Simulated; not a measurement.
# HfO2: Zn on a Hf site

What does Zn on a Hf site do to the electrons of HfO2 (P2_12_12 host)? The defect is relaxed in a supercell and its densities are compared with the perfect crystal's.

Method: DFT PBE, scalar-relativistic, plane waves, PAW.

## Step 1: The starting structure

Symmetry: P2_12_12, No. 18, orthorhombic system. The conventional cell has a = 5.080 Å, b = 5.165 Å, c = 4.891 Å, α = 90.00°, β = 90.00°, γ = 90.00°. Hf (site symmetry 1) has 7 O at 1.99 to 2.25 Å in its first shell of neighbours. O (site symmetry 2) is surrounded by 4 Hf at 2.16 to 2.18 Å. O (site symmetry 2) is surrounded by 4 Hf at 2.13 to 2.15 Å. O (site symmetry 1) has 3 Hf at 1.99 to 2.25 Å in its first shell of neighbours.

As a file:

```
Hf O
1.0
    -5.08032    5.16487    4.89088
     5.08032   -5.16487    4.89088
     5.08032    5.16487   -4.89088
Hf O
16 32
Cartesian
  1.4093 1.4555 -1.3306
  1.4093 1.4555 3.5602
  1.4093 6.6203 -1.3306
  6.4896 1.4555 -1.3306
  -1.1308 6.2918 1.3307
  3.9495 1.1270 1.3307
  3.9495 6.2918 -3.5602
  3.9495 6.2918 1.3307
  -1.4093 3.7094 3.5602
  3.6710 -1.4555 3.5602
  3.6710 3.7094 -1.3307
  3.6710 3.7094 3.5602
  1.1308 -1.1270 1.3307
  1.1308 -1.1270 6.2215
  1.1308 4.0379 1.3307
  6.2111 -1.1270 1.3307
  -2.5402 2.5824 6.9665
  2.5402 -2.5824 6.9665
  2.5402 2.5824 2.0756
  2.5402 2.5824 6.9665
  0.0000 0.0000 2.8153
  0.0000 0.0000 7.7062
  0.0000 5.1649 2.8153
  5.0803 0.0000 2.8153
  -2.5402 5.1649 2.4990
  2.5402 0.0000 2.4990
  2.5402 5.1649 -2.3919
  2.5402 5.1649 2.4990
  0.0000 2.5824 2.3919
  0.0000 2.5824 7.2828
  0.0000 7.7473 2.3919
  5.0803 2.5824 2.3919
  1.5911 3.4277 -0.5113
  1.5911 3.4277 4.3796
  1.5911 8.5925 -0.5113
  6.6714 3.4277 -0.5113
  -0.9491 4.3196 5.4022
  4.1312 -0.8452 5.4022
  4.1312 4.3196 0.5113
  4.1312 4.3196 5.4022
  -1.5911 1.7372 4.3796
  3.4892 -3.4277 4.3796
  3.4892 1.7372 -0.5113
  3.4892 1.7372 4.3796
  0.9491 0.8452 0.5113
  0.9491 0.8452 5.4022
  0.9491 6.0101 0.5113
  6.0294 0.8452 0.5113
```

The runs take a perfect supercell of 48 atoms; the defect goes to fractional position (0.005, 0.003, 0.280).

## Step 2: The perfect supercell

input.yaml reads:

```yaml
crystal:
  lattice:
    - [-5.080319, 5.164867, 4.890884]
    - [5.080319, -5.164867, 4.890884]
    - [5.080319, 5.164867, -4.890884]
  atoms:
    - { symbol: Hf, position: [0.004866, 0.002671, 0.279604] }
    - { symbol: Hf, position: [0.504866, 0.502671, 0.279604] }
    - { symbol: Hf, position: [0.504866, 0.002671, 0.779604] }
    - { symbol: Hf, position: [0.004866, 0.502671, 0.779604] }
    - { symbol: Hf, position: [0.745134, 0.024739, 0.497805] }
    - { symbol: Hf, position: [0.245134, 0.524739, 0.497805] }
    - { symbol: Hf, position: [0.245134, 0.024739, 0.997805] }
    - { symbol: Hf, position: [0.745134, 0.524739, 0.997805] }
    - { symbol: Hf, position: [0.723066, 0.225261, 0.220396] }
    - { symbol: Hf, position: [0.223066, 0.725261, 0.220396] }
    - { symbol: Hf, position: [0.223066, 0.225261, 0.720396] }
    - { symbol: Hf, position: [0.723066, 0.725261, 0.720396] }
    - { symbol: Hf, position: [0.026934, 0.247329, 0.002195] }
    - { symbol: Hf, position: [0.526934, 0.747329, 0.002195] }
    - { symbol: Hf, position: [0.526934, 0.247329, 0.502195] }
    - { symbol: Hf, position: [0.026934, 0.747329, 0.502195] }
    - { symbol: O, position: [0.962188, 0.462188, 0.0] }
    - { symbol: O, position: [0.462188, 0.962188, 0.0] }
    - { symbol: O, position: [0.462188, 0.462188, 0.5] }
    - { symbol: O, position: [0.962188, 0.962188, 0.5] }
    - { symbol: O, position: [0.287812, 0.287812, 0.0] }
    - { symbol: O, position: [0.787812, 0.787812, 0.0] }
    - { symbol: O, position: [0.787812, 0.287812, 0.5] }
    - { symbol: O, position: [0.287812, 0.787812, 0.5] }
    - { symbol: O, position: [0.755473, 0.005473, 0.25] }
    - { symbol: O, position: [0.255473, 0.505473, 0.25] }
    - { symbol: O, position: [0.255473, 0.005473, 0.75] }
    - { symbol: O, position: [0.755473, 0.505473, 0.75] }
    - { symbol: O, position: [0.494527, 0.244527, 0.25] }
    - { symbol: O, position: [0.994527, 0.744527, 0.25] }
    - { symbol: O, position: [0.994527, 0.244527, 0.75] }
    - { symbol: O, position: [0.494527, 0.744527, 0.75] }
    - { symbol: O, position: [0.279557, 0.104325, 0.488417] }
    - { symbol: O, position: [0.779557, 0.604325, 0.488417] }
    - { symbol: O, position: [0.779557, 0.104325, 0.988417] }
    - { symbol: O, position: [0.279557, 0.604325, 0.988417] }
    - { symbol: O, position: [0.970443, 0.45886, 0.324768] }
    - { symbol: O, position: [0.470443, 0.95886, 0.324768] }
    - { symbol: O, position: [0.470443, 0.45886, 0.824768] }
    - { symbol: O, position: [0.970443, 0.95886, 0.824768] }
    - { symbol: O, position: [0.615908, 0.29114, 0.011583] }
    - { symbol: O, position: [0.115908, 0.79114, 0.011583] }
    - { symbol: O, position: [0.115908, 0.29114, 0.511583] }
    - { symbol: O, position: [0.615908, 0.79114, 0.511583] }
    - { symbol: O, position: [0.134092, 0.145675, 0.175232] }
    - { symbol: O, position: [0.634092, 0.645675, 0.175232] }
    - { symbol: O, position: [0.634092, 0.145675, 0.675232] }
    - { symbol: O, position: [0.134092, 0.645675, 0.675232] }
basis:
  ecutwfc: 420
  fft_grid_basis: typed
kpoints:
  mp_grid: { grid: [2, 2, 2] }
hamiltonian:
  xc: pbe
  pseudopotentials: { kind: paw }
scf:
  occupations: { method: gaussian, width: 0.05 }
output:
  forces: true
  stress: false
  eigenvalues: true
  bader: false
  write_density: true
  volumetric_format: npy
```

On the command line:

```bash
dft run input.yaml --threads 4 --pin off --max-ram 10240MiB --backend cpu --events-out ev --progress --plain --runs-dir out
```

Log, cut to the lines that bear on the results:

```text
Warning: the atoms were moved onto the symmetric positions of the space group found under crystal.symmetry.tolerance 1.0e-5 (fractional; no operation is sought that the atoms, as they stand in a round, miss by more than twice it, and no atom is moved by as much as it), and the run uses [...]
Warning: RAYON_NUM_THREADS=4 ignored (pool sized by the plan → 4); use --threads N
[...]
Pseudopotentials: kind: paw
Pseudopotential: Hf, paw, valence charge 26, recommended cutoff 420 eV (normal), Hf.paw
Pseudopotential: O, paw, valence charge 6, recommended cutoff 420 eV (normal), O.paw
Functional definition: PBE
[...]
Crystal: 48 atoms, lattice volume = 513.331 Å³
Basis set: ecut = 420 eV, 10089 PW (Γ), exchange–correlation on 120×120×120 points (8 copies of the dense FFT grid, shifted against one another)
[...]
SCF iter   1: F=—  HF=-269781.994513 eV  |F-HF|=—  |Δ(HF+E_count)|=         —  Δρ=3.89e-3  dr2=3.76e-2  ethr=1.77e-3  ⟨swp⟩=5.0  Hψ=5600  notcnv=0  defer=134
[...]
SCF iter   9: F=-269781.996987 eV  HF=-269781.996987 eV  |F-HF|=7.04e-9  |Δ(HF+E_count)|=   5.51e-8  Δρ=1.66e-6  dr2=1.03e-8  ethr=1.64e-11  ⟨swp⟩=9.6  Hψ=7147  notcnv=0
[...]
SCF converged after 9 iterations
Free energy (F): -269781.996987 eV
[...]
E sigma→0 (E₀):  -269781.996987 eV
Fermi energy:    17.810033 eV
[...]
--- Forces (eV/Å), atoms counted from 1 ---
  atom   1  Hf    -0.06655761    -0.06320016     0.03881562
  atom   2  Hf    -0.06655761    -0.06320016     0.03881562
  atom   3  Hf    -0.06655761    -0.06320016     0.03881562
  atom   4  Hf    -0.06655761    -0.06320016     0.03881562
  atom   5  Hf    -0.06655761     0.06320016    -0.03881562
  atom   6  Hf    -0.06655761     0.06320016    -0.03881562
  atom   7  Hf    -0.06655761     0.06320016    -0.03881562
  atom   8  Hf    -0.06655761     0.06320016    -0.03881562
[...]
--- Band table (eV; the first three rows and the last of 5) ---
[...]
```

It took 40 s on 4 threads of Arm Neoverse N1, shared host; peak memory 3.6 GiB.

## Step 3: Relaxing the defect cell

Atoms within 3.2 Å of the site are nudged at random by about 0.03 Å, and the nearest get small starting moments, so that symmetry and spin can break.

Edit input.yaml of step 2 so:

```diff
@@ -6,3 +6,3 @@
   atoms:
-    - { symbol: Hf, position: [0.004866, 0.002671, 0.279604] }
+    - { symbol: Zn, position: [-0.002155045, -0.0002102158, 0.2765556951], spin: 0.5 }
     - { symbol: Hf, position: [0.504866, 0.502671, 0.279604] }
@@ -16,3 +16,3 @@
     - { symbol: Hf, position: [0.223066, 0.725261, 0.220396] }
-    - { symbol: Hf, position: [0.223066, 0.225261, 0.720396] }
+    - { symbol: Hf, position: [0.226918201, 0.2256366734, 0.7221596445] }
     - { symbol: Hf, position: [0.723066, 0.725261, 0.720396] }
@@ -25,8 +25,8 @@
     - { symbol: O, position: [0.462188, 0.462188, 0.5] }
-    - { symbol: O, position: [0.962188, 0.962188, 0.5] }
+    - { symbol: O, position: [0.9601510724, 0.9550813467, 0.4947902523], spin: 0.5 }
     - { symbol: O, position: [0.287812, 0.287812, 0.0] }
-    - { symbol: O, position: [0.787812, 0.787812, 0.0] }
+    - { symbol: O, position: [0.7901914735, 0.7872389391, -3.29241e-05], spin: 0.5 }
     - { symbol: O, position: [0.787812, 0.287812, 0.5] }
     - { symbol: O, position: [0.287812, 0.787812, 0.5] }
-    - { symbol: O, position: [0.755473, 0.005473, 0.25] }
+    - { symbol: O, position: [0.7584789073, 0.0052056085, 0.2475132556], spin: 0.5 }
     - { symbol: O, position: [0.255473, 0.505473, 0.25] }
@@ -35,6 +35,6 @@
     - { symbol: O, position: [0.494527, 0.244527, 0.25] }
-    - { symbol: O, position: [0.994527, 0.744527, 0.25] }
+    - { symbol: O, position: [0.9961104308, 0.7455106715, 0.2493015221], spin: 0.5 }
     - { symbol: O, position: [0.994527, 0.244527, 0.75] }
     - { symbol: O, position: [0.494527, 0.744527, 0.75] }
-    - { symbol: O, position: [0.279557, 0.104325, 0.488417] }
+    - { symbol: O, position: [0.2808849233, 0.1056411117, 0.4879036335], spin: 0.5 }
     - { symbol: O, position: [0.779557, 0.604325, 0.488417] }
@@ -47,9 +47,11 @@
     - { symbol: O, position: [0.615908, 0.29114, 0.011583] }
-    - { symbol: O, position: [0.115908, 0.79114, 0.011583] }
-    - { symbol: O, position: [0.115908, 0.29114, 0.511583] }
+    - { symbol: O, position: [0.1125760697, 0.7858413045, 0.0115631777] }
+    - { symbol: O, position: [0.1109833022, 0.2867396889, 0.5051006385] }
     - { symbol: O, position: [0.615908, 0.79114, 0.511583] }
-    - { symbol: O, position: [0.134092, 0.145675, 0.175232] }
-    - { symbol: O, position: [0.634092, 0.645675, 0.175232] }
+    - { symbol: O, position: [0.1240829569, 0.1364976319, 0.1683752117], spin: 0.5 }
+    - { symbol: O, position: [0.6380232945, 0.6468214758, 0.1783740046] }
     - { symbol: O, position: [0.634092, 0.145675, 0.675232] }
     - { symbol: O, position: [0.134092, 0.645675, 0.675232] }
+magnetization:
+  spin_polarized: true
 basis:
@@ -67,5 +69,10 @@
   stress: false
-  eigenvalues: true
+  eigenvalues: false
   bader: false
-  write_density: true
+  write_density: false
   volumetric_format: npy
+  populations: true
+relax:
+  adjacent_minimum: "off"
+  max_steps: 30
+  f_tol: 0.05
```

On the command line:

```bash
dft run input.yaml --threads 4 --pin off --max-ram 10240MiB --backend cpu --events-out ev --progress --plain --runs-dir out
```

Log:

```text
settings of this run that can trade accuracy for cost: output.eigenvalues: false. Do not mix this run's numbers with those of runs without the same settings; the input reference describes each key
Warning: RAYON_NUM_THREADS=4 ignored (pool sized by the plan → 4); use --threads N
Engine: dft, aarch64-unknown-linux-gnu
Pseudopotentials: kind: paw
Pseudopotential: Zn, paw, valence charge 12, recommended cutoff 420 eV (normal), Zn.paw
Pseudopotential: Hf, paw, valence charge 26, recommended cutoff 420 eV (normal), Hf.paw
Pseudopotential: O, paw, valence charge 6, recommended cutoff 420 eV (normal), O.paw
Functional definition: PBE
  parameter kappa = 0.804
  parameter beta = 0.06672455060314922
  exchange = pbe_x(kappa = kappa, mu = beta*pi^2/3)
  correlation = pbe_c(beta = beta)
Crystal: 48 atoms, lattice volume = 513.331 Å³
Basis set: ecut = 420 eV, 10089 PW (Γ), exchange–correlation on 120×120×120 points (8 copies of the dense FFT grid, shifted against one another)
Bands: 359, of which v1, the nominal top of the filled ones, is band 297 counted from 1 (296 counted from 0)
Symmetry: 1 space group operations
Space group: P1 (ITA 1), of the structure as read, at distance tolerance 8.0e-5 Å
Magnetic group: BNS 1.1 (UNI 1), of the structure as read, at distance tolerance 8.0e-5 Å
k-points: 8
Non-local potential: Zn, projectors of the file, l = 0: 2, l = 1: 2, l = 2: 3, l = 3: 1
Non-local potential: Hf, projectors of the file, l = 0: 3, l = 1: 2, l = 2: 2, l = 3: 3
Non-local potential: O, projectors of the file, l = 0: 2, l = 1: 2, l = 2: 1
PAW form: soft (Blöchl's): semilocal exchange-correlation on the pseudo side does not see the compensation charge
PAW one-centre angular grid: Zn, 590 points (default); XC on 64 Gauss nodes
PAW one-centre angular grid: Hf, 590 points (default); XC on 64 Gauss nodes
PAW one-centre angular grid: O, 110 points (default); XC on 64 Gauss nodes
Initial density: superposition of atomic densities (chi_scale 0.1, normalization cell, long waves kept (reshape's long-wave potential 0.24 eV rms))
Starting moments: Σ|m| = 3.5 μB on 7 of 48 sites
Initial wavefunctions: pseudopotential atomic-orbital guess
Functional: x = pbe(κ = 0.804, μ = 0.2195149727645171), c = pbe(β = 0.06672455060314922)
SCF iter   1: F=—  HF=-257381.892652 eV  |F-HF|=—  |Δ(HF+E_count)|=         —  Δρ=5.43e-2 (↑5.43e-2 ↓5.06e-2)  dr2=7.55e1  dr2_m=4.53e-1  M=2.000 μB ∫|m|=2.436 μB  β_m=0.30  ethr=3.10e-3  ⟨swp⟩=5.1  Hψ=17209  notcnv=0  defer=377
Mixer restart at iter 1: flushing history
preconditioner: auto → Kerker (q_TF=auto, 2.795 Å⁻¹)  [metal: Δε(μ)=0.007 eV  Ē_g=18.609 eV  σ=0.050 eV  W_gap=0.08  n_scr=192 (ndim 8)  ℏωp=38.9 eV  f_vac=0.000  D(μ)=10.30/eV (n_scr^D=54)]
spin=Collinear: Kerker preconditioning applied to the charge; magnetization (m = ρ↑ − ρ↓) channel mixes plain (no charge-response kernel on spin).
SCF iter   2: F=—  HF=-257371.095908 eV  |F-HF|=—  |Δ(HF+E_count)|=    1.08e1  Δρ=3.42e-2 (↑3.42e-2 ↓3.42e-2)  dr2=3.54e1  dr2_m=3.94e-1  M=2.000 μB ∫|m|=2.325 μB  β_m=0.51  ethr=3.10e-3  ⟨swp⟩=2.0  Hψ=10026  notcnv=0  defer=878
SCF iter   3: F=—  HF=-257368.497964 eV  |F-HF|=—  |Δ(HF+E_count)|=    2.60e0  Δρ=1.84e-2 (↑1.41e-2 ↓1.84e-2)  dr2=9.58e0  dr2_m=1.08e-1  M=2.000 μB ∫|m|=2.232 μB  β_m=0.55  ethr=3.10e-3  ⟨swp⟩=2.7  Hψ=8236  notcnv=0  defer=878
SCF iter   4: F=—  HF=-257369.597075 eV  |F-HF|=—  |Δ(HF+E_count)|=    1.10e0  Δρ=1.62e-2 (↑7.14e-3 ↓1.62e-2)  dr2=2.83e0  dr2_m=2.41e-1  M=2.000 μB ∫|m|=2.226 μB  β_m=0.58  ethr=1.61e-3  ⟨swp⟩=2.0  Hψ=8953  notcnv=0  defer=878
SCF iter   5: F=—  HF=-257369.525391 eV  |F-HF|=—  |Δ(HF+E_count)|=   7.17e-2  Δρ=8.44e-3 (↑6.15e-3 ↓8.44e-3)  dr2=1.17e0  dr2_m=2.69e-2  M=2.000 μB ∫|m|=2.190 μB  β_m=0.55  ethr=4.77e-4  ⟨swp⟩=2.3  Hψ=9285  notcnv=0  defer=877
SCF iter   6: F=—  HF=-257369.424509 eV  |F-HF|=—  |Δ(HF+E_count)|=   1.01e-1  Δρ=7.41e-3 (↑3.15e-3 ↓7.41e-3)  dr2=7.55e-1  dr2_m=5.82e-2  M=2.000 μB ∫|m|=2.200 μB  β_m=0.65  ethr=1.97e-4  ⟨swp⟩=2.4  Hψ=9363  notcnv=0  defer=876
[... 122 lines left out ...]
    - { symbol: O, position: [0.45169907123192343, 0.45542333049347106, 0.4959111603823636] }
    - { symbol: O, position: [0.9580867554373687, 0.9621911974835495, 0.5027896723522767] }
    - { symbol: O, position: [0.2870482680330503, 0.28538005621261925, -0.00038827585009235176] }
    - { symbol: O, position: [0.7832032279635216, 0.7775842707818857, -0.013570270381509056] }
    - { symbol: O, position: [0.7864660776506063, 0.28423271750011225, 0.49572420986849375] }
    - { symbol: O, position: [0.28939074404161624, 0.7920921560668562, 0.49844836383588276] }
    - { symbol: O, position: [0.7599656014916645, 0.0051410612645655385, 0.2505760289623198] }
    - { symbol: O, position: [0.25213726038393586, 0.49937068167902127, 0.248306856507831] }
    - { symbol: O, position: [0.2578142765939522, 0.010318400017726492, 0.7502325147583839] }
    - { symbol: O, position: [0.7557945735833373, 0.4987304238251785, 0.7403926398876498] }
    - { symbol: O, position: [0.492118245656024, 0.24176168332931067, 0.24773639206506837] }
    - { symbol: O, position: [0.9972571452162184, 0.7399030933135566, 0.2462336152997745] }
    - { symbol: O, position: [0.9800284463874859, 0.22734652896084515, 0.7504057606455374] }
    - { symbol: O, position: [0.4965074842569618, 0.7476095660502273, 0.7491192827527934] }
    - { symbol: O, position: [0.2758874235564183, 0.12445196281206956, 0.5007569953913682] }
    - { symbol: O, position: [0.7756158497726886, 0.6013214510174365, 0.48293080156263146] }
    - { symbol: O, position: [0.77754934204146, 0.10106977654089519, 0.9883316770125595] }
    - { symbol: O, position: [0.28669627828725774, 0.600855621816593, 0.9894417815860346] }
    - { symbol: O, position: [0.9733902361493538, 0.45725002173426627, 0.32617874882086684] }
    - { symbol: O, position: [0.4641592942745483, 0.9606546983936454, 0.321066612922558] }
    - { symbol: O, position: [0.4795684253732871, 0.45916400135776136, 0.8335005580420054] }
    - { symbol: O, position: [0.971497210538146, 0.9574509224718581, 0.8309629721921272] }
    - { symbol: O, position: [0.6188431506979913, 0.29165523423883455, 0.012981588223690249] }
    - { symbol: O, position: [0.11334580222510848, 0.7780478932337622, 0.0013615428496778215] }
    - { symbol: O, position: [0.13663155803196753, 0.36526784766383635, 0.5935838783753546] }
    - { symbol: O, position: [0.6088772446440184, 0.7843962635350499, 0.5037266370889347] }
    - { symbol: O, position: [0.1270413303771621, 0.12573152505489354, 0.16258220109952232] }
    - { symbol: O, position: [0.6368540495156519, 0.6410226470172278, 0.170891818892337] }
    - { symbol: O, position: [0.6296039183991307, 0.1446353011071448, 0.6722216091861899] }
    - { symbol: O, position: [0.13433990167618393, 0.6730375234823553, 0.6831023117949566] }
--- Löwdin populations: 48 sites ---
  site symbol       q [e]    m [muB]
     0     Zn     10.4716     0.0152
     1     Hf     24.5952    -0.0068
     2     Hf     24.6039    -0.0039
     3     Hf     24.5880    -0.0066
     4     Hf     24.6092    -0.0055
     5     Hf     24.6084    -0.0043
     6     Hf     24.5931    -0.0211
     7     Hf     24.6051    -0.0125
     8     Hf     24.6021    -0.0038
     9     Hf     24.6057    -0.0049
    10     Hf     24.6163    -0.0132
    11     Hf     24.5908    -0.0043
    12     Hf     24.6113    -0.0187
    13     Hf     24.5994    -0.0132
    14     Hf     24.6061    -0.0085
    15     Hf     24.6089    -0.0082
    16      O      6.6500     0.0063
    17      O      6.6502     0.0058
    18      O      6.6629     0.0292
    19      O      6.6955     0.0907
    20      O      6.6631     0.0190
    21      O      6.7204     0.0286
    22      O      6.6543     0.0138
    23      O      6.6525     0.0058
    24      O      6.7106     0.0161
    25      O      6.6266     0.0117
    26      O      6.6212     0.0131
    27      O      6.6223     0.0147
    28      O      6.6230     0.0104
    29      O      6.7086     0.0162
    30      O      6.6085     0.0077
    31      O      6.6166     0.0052
    32      O      6.7233     0.1259
    33      O      6.6603     0.0469
    34      O      6.6540     0.0372
    35      O      6.6705     0.0651
    36      O      6.6690     0.0200
    37      O      6.6694     0.0120
    38      O      6.5941     0.2612
    39      O      6.5858     0.2830
    40      O      6.6700     0.0487
    41      O      6.6412     0.0824
    42      O      6.6462     0.0440
    43      O      6.6763     0.0282
    44      O      6.6625     0.5078
    45      O      6.6064     0.2121
    46      O      6.6561     0.0158
    47      O      6.6550     0.0439
  spilling = 0.002623 (of n_electrons = 594.000000)
settings of this run that can trade accuracy for cost: output.eigenvalues: false. Do not mix this run's numbers with those of runs without the same settings; the input reference describes each key
```

It took 55 min on 4 threads of Arm Neoverse N1, shared host; peak memory 5 GiB.

```tsv
step	energy from step 1 (eV)	largest force component (eV/Å)
1	0.000	1.224
2	-0.426	0.384
3	-0.529	0.244
4	-0.588	0.181
5	-0.605	0.158
6	-0.615	0.120
7	-0.634	0.182
8	-0.684	0.187
9	-0.680	0.393
10	-0.700	0.269
11	-0.712	0.096
12	-0.715	0.079
13	-0.717	0.048
```

[end of part 1 of 4]
